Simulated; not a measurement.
# HfO2: response to strain, part 2 of 2

HfO2 is deformed so: zz strain of +1 %. What stress and forces result, by LAPW, PAW and all-electron datasets made for the crystal?

DFT LDA; a database cell (COD). «Crystal datasets» are all-electron PAW datasets made for this crystal. The steps go on from the part before.

## (5) All-electron PAW on datasets made for the crystal

Input file input.yaml:

```yaml
crystal:
  lattice:
    - [0.0, 2.5575, 2.583075]
    - [2.5575, 0.0, 2.583075]
    - [2.5575, 2.5575, 0.0]
  atoms:
    - { symbol: Hf, position: [0.0, 0.0, 0.0] }
    - { symbol: O, position: [0.25, 0.25, 0.25] }
    - { symbol: O, position: [0.75, 0.75, 0.75] }
kpoints:
  mp_grid: { grid: [8, 8, 8] }
scf:
  occupations: { method: fermi_dirac, width: 0.01 }
hamiltonian:
  xc: lda
  pseudopotentials: { kind: all_electron, datasets: crystal }
output:
  forces: true
  stress: true
  eigenvalues: true
  efg: { contact_densities: true }
```

Run with:

```sh
$ dft run input.yaml --threads 1 --pin off --max-ram 4096MiB --backend cpu --events-out ev --progress --plain --runs-dir out
```

Standard output:

```text
hamiltonian.pseudopotentials.datasets: crystal makes datasets for this crystal and solves the spheres of its atoms anew in each pass: cutoff 440.0 eV, the density's 1760.0 eV; for an error of 0.50 meV an atom under PBE, 1.5 meV for the cell; an energy difference from a run of another recipe may be off by several times the error for the cell, under r2SCAN by more, where some 0.1 meV an atom stays at smaller errors; O in spheres of 0.937 Å, 6 of its electrons in bands; Hf in spheres of 1.281 Å, 26 of its electrons in bands
Hf: output.efg is read without spin–orbit coupling, which moves field gradients at and beside such atoms by some per cent and up to a factor of two; PAW files take it under magnetization.noncollinear and magnetization.spin_orbit
Engine: dft
Pseudopotentials: kind: all_electron
Pseudopotential: Hf, paw, valence charge 26, recommended cutoff 440 eV (normal), Koelling and Harmon's equation, gaussian nucleus
Pseudopotential: O, paw, valence charge 6, recommended cutoff 440 eV (normal), Koelling and Harmon's equation, gaussian nucleus
Functional definition: SPW92
  exchange = slater_x
  correlation = pw_c
Crystal: 3 atoms, lattice volume = 33.791 Å³
Basis set: ecut = 440 eV, 725 PW (Γ)
Bands: 23, of which v1, the nominal top of the filled ones, is band 19 counted from 1 (18 counted from 0)
Symmetry: 16 space group operations
Space group: I4/mmm (ITA 139), of the structure as read, at distance tolerance 3.2e-5 Å
k-points: 59 of 512
Non-local potential: Hf, projectors of the file, l = 0: 2, l = 1: 2, l = 2: 1, l = 3: 2
Non-local potential: O, projectors of the file, l = 0: 1, l = 1: 2
PAW form: soft (Blöchl's): semilocal exchange-correlation on the pseudo side does not see the compensation charge
PAW one-centre angular grid: Hf, 590 points (default); XC on its mesh's 1801 points in the sphere
PAW one-centre angular grid: O, 110 points (default); XC on its mesh's 1923 points in the sphere
Initial density: superposition of atomic densities (neutral atoms: chi_scale 0, normalization atom)
Initial wavefunctions: pseudopotential atomic-orbital guess
Functional: x = slater, c = lda
iter 1 solved again at ethr=3.57e-2 eV; its pass at ethr=1.00e-1 eV (dr2=1.36e1 eV) is discarded
SCF iter   1: F=—  HF=-414087.686050 eV  |F-HF|=—  |Δ(HF+E_count)|=         —  Δρ=1.93e-1  dr2=1.34e1  ethr=3.57e-2  ⟨swp⟩=2.0  Hψ=6466  notcnv=0
preconditioner: auto → none  [insulator: Δε(μ)=6.564 eV  Ē_g=18.342 eV  σ=0.010 eV  W_gap=1.00  n_scr=14 (ndim 8)  ℏωp=38.3 eV  f_vac=0.000  D(μ)=0.00/eV (n_scr^D=0)  ε∞_Penn≈5.4]
SCF iter   2: F=—  HF=-414085.335589 eV  |F-HF|=—  |Δ(HF+E_count)|=    2.35e0  Δρ=1.58e-1  dr2=5.78e0  ethr=3.51e-2  ⟨swp⟩=4.0  Hψ=3649  notcnv=0
iter 3 solved again at ethr=5.78e-4 eV; its pass at ethr=1.52e-2 eV (dr2=2.20e-1 eV) is discarded
SCF iter   3: F=—  HF=-414083.939329 eV  |F-HF|=—  |Δ(HF+E_count)|=    1.40e0  Δρ=2.56e-2  dr2=2.20e-1  ethr=5.78e-4  ⟨swp⟩=2.2  Hψ=6180  notcnv=0  defer=1
SCF iter   4: F=—  HF=-414083.894867 eV  |F-HF|=—  |Δ(HF+E_count)|=   4.45e-2  Δρ=1.08e-2  dr2=4.09e-2  ethr=5.78e-4  ⟨swp⟩=3.3  Hψ=3455  notcnv=0  defer=1
SCF iter   5: F=—  HF=-414083.878437 eV  |F-HF|=—  |Δ(HF+E_count)|=   1.64e-2  Δρ=3.97e-3  dr2=7.44e-3  ethr=1.08e-4  ⟨swp⟩=3.2  Hψ=3672  notcnv=0
SCF iter   6: F=—  HF=-414083.878698 eV  |F-HF|=—  |Δ(HF+E_count)|=   2.61e-4  Δρ=2.80e-3  dr2=3.74e-3  ethr=1.96e-5  ⟨swp⟩=4.1  Hψ=3698  notcnv=0
SCF iter   7: F=—  HF=-414083.877691 eV  |F-HF|=—  |Δ(HF+E_count)|=   1.01e-3  Δρ=7.54e-4  dr2=2.81e-4  ethr=9.83e-6  ⟨swp⟩=3.9  Hψ=3912  notcnv=0  defer=4
SCF iter   8: F=—  HF=-414083.877606 eV  |F-HF|=—  |Δ(HF+E_count)|=   8.52e-5  Δρ=3.64e-5  dr2=2.15e-7  ethr=7.39e-7  ⟨swp⟩=3.3  Hψ=2984  notcnv=0  defer=5
SCF iter   9: F=—  HF=-414083.877610 eV  |F-HF|=—  |Δ(HF+E_count)|=   3.68e-6  Δρ=3.40e-5  dr2=4.66e-7  ethr=5.66e-10  ⟨swp⟩=4.8  Hψ=3878  notcnv=0  defer=1
SCF iter  10: F=-414083.877609 eV  HF=-414083.877609 eV  |F-HF|=5.63e-8  |Δ(HF+E_count)|=   1.22e-7  Δρ=1.04e-5  dr2=4.92e-8  ethr=5.66e-10  ⟨swp⟩=3.3  Hψ=2776  notcnv=0  defer=4
SCF 1 converged in 10 iterations: F = -414083.877609 eV  dr2 = 4.92e-8
  Residual-converged pass: ⟨swp⟩=3.3  Hψ=3003  notcnv=0  max |occ|·‖R‖ = 6.4e-6 eV (tolerance 6.5e-6 eV)  dr2=4.86e-8  dr2_onsite=4.64e-8  max |Δocc| = 0.0e0
SCF converged after 10 iterations
Free energy (F): -414083.877609 eV
Harris-Foulkes:  -414083.877609 eV  (|F-HF|=5.63e-8)
Internal energy: -414083.877609 eV  (E = F + TS)
E sigma→0 (E₀):  -414083.877609 eV
Past the cutoff: the bands carry plane waves up to 1.75 times it, of which those up to 1.5 times it add -0.000226 eV an atom, each by itself; the spheres take 0.000172 eV an atom off the energy for waves past 1.75 times it
By the cutoff:   a pressure is off by up to 0.007 GPa (1.2 times the spheres' own share and the shells' term, over an atom's volume, and 0.004 GPa: a bound that held against runs at twice the plane waves)
Past the cutoffs: a stress includes 0.0011 GPa for waves and charges beyond them, in addition to the slope of what the spheres take
In the spheres:  the bands' charges fall short by 8.2e-7 e at most (sound up to 1e-3)
Fermi energy:    16.924730 eV
--- Per-component energies (eV) ---
  The terms above E_closure are by the made datasets' own strengths, without shells solved beside the bands.
--- Forces (eV/Å), atoms counted from 1 ---
  atom   1  Hf    -0.00000000     0.00000000    -0.00000000
  atom   2  O     -0.00000000    -0.00000000     0.00000000
  atom   3  O      0.00000000    -0.00000000     0.00000000
  max |Σ_I F_I| component: 3.47e-18 eV/Å
--- Stress (GPa, compression-positive) ---
      -17.050462       0.000000       0.000000
        0.000000     -17.050462       0.000000
        0.000000       0.000000     -21.444557
  P = ⅓ Tr σ = -18.5152 GPa (-185.152 kbar)
--- PAW observables at the nuclei: V_zz in 10²¹ V/m², potentials from the cell's mean, atoms counted from 1 ---
  atom   1  Hf V_zz =    -1.159837   η = 0.0000   by run symmetry: allowed
            electrostatic potential = -14173.880563 V   contact ρ = 7496500.446856 e/Å³
  atom   2  O  V_zz =    +0.342096   η = 0.0000   by run symmetry: allowed
            electrostatic potential = -628.511159 V   contact ρ = 2124.783039 e/Å³
  atom   3  O  V_zz =    +0.342096   η = 0.0000   by run symmetry: allowed
            electrostatic potential = -628.511159 V   contact ρ = 2124.783039 e/Å³
--- Band table (eV; the first three rows and the last of 59) ---
  k-point 0: bands = ["-45.9572", "-14.4951", "-14.4951", "-14.4886", "-3.1315", "-0.3268", "4.0524", "4.0524", "4.0534", "4.1120", "4.1122", "4.1122", "4.3194", "9.9415", "9.9415", "9.9521", "14.4821", "14.6097", "14.6097", "18.7188"]
  k-point 1: bands = ["-45.9555", "-14.5517", "-14.5014", "-14.4974", "-2.9369", "-0.4637", "4.0552", "4.0554", "4.0568", "4.1071", "4.1073", "4.1123", "4.2755", "10.0913", "10.0946", "10.3565", "14.0812", "14.2635", "14.3234", "19.0071"]
  k-point 2: bands = ["-45.9514", "-14.6882", "-14.5166", "-14.5139", "-2.4697", "-0.7516", "4.0611", "4.0613", "4.0676", "4.0970", "4.0977", "4.1126", "4.1969", "10.4500", "10.4606", "11.3027", "13.1812", "13.7427", "13.7996", "19.4453"]
  k-point 58: bands = ["-45.9421", "-14.8882", "-14.6022", "-14.6022", "-1.3725", "-1.1383", "4.0727", "4.0727", "4.0813", "4.0870", "4.0870", "4.0872", "4.1288", "8.7738", "11.7628", "11.7628", "13.6610", "13.6610", "15.1072", "18.6496"]
```

Run time: 18 s. Hardware: 1 thread of Arm Neoverse V1, shared host; peak memory 0.6 GiB.

Result: pressure -18.52 GPa; gap on the k mesh 3.44 eV; Vzz Hf1 -1.16 (η = 0.00), O2 0.34 (η = 0.00) (10²¹ V/m²).

## (6) Side by side

Stress (GPa, compression positive):

```tsv
method	xx	yy	zz	yz	xz	xy
LAPW	-17.05	-17.05	-21.45	0.00	0.00	0.00
PAW	-17.12	-17.12	-21.51	0.00	0.00	0.00
crystal datasets	-17.05	-17.05	-21.44	0.00	0.00	0.00
```

| method | pressure (GPa) | gap on the k mesh (eV) | Vzz Hf1 (10²¹ V/m²) | Vzz O2 (10²¹ V/m²) | SCF cycles, by the record's count |
| --- | --- | --- | --- | --- | --- |
| LAPW | -18.52 | 3.44 | – | – | 9 |
| PAW | -18.58 | 3.44 | -1.17 | 0.34 | 7 |
| crystal datasets | -18.52 | 3.44 | -1.16 | 0.34 | 10 |

## (7) Summary of results

This closing draws on all 2 parts.

| quantity | value |
| --- | --- |
| pressure | LAPW -18.52, PAW -18.58, crystal datasets -18.52 GPa |
| largest shear or deviatoric stress (LAPW) | 2.93 GPa |

What this shows: The largest part of the stress beyond the pressure is 2.93 GPa in size, in the zz component; the atoms are carried along and not relaxed. No run of the undeformed cell stands beside it, so pressure and stress hold what the given cell had before the change, as far as its symmetry allows. PAW: stress within 0.07 GPa of LAPW. Crystal datasets: stress within 0.01 GPa of LAPW. Spin-orbit coupling is left out, though the cell holds Hf; in elements this heavy it can shift bands and gaps by tenths of an eV.

The gaps are Kohn-Sham values of a semilocal functional, not quasiparticle or optical gaps. Such gaps usually fall short of the measured ones.
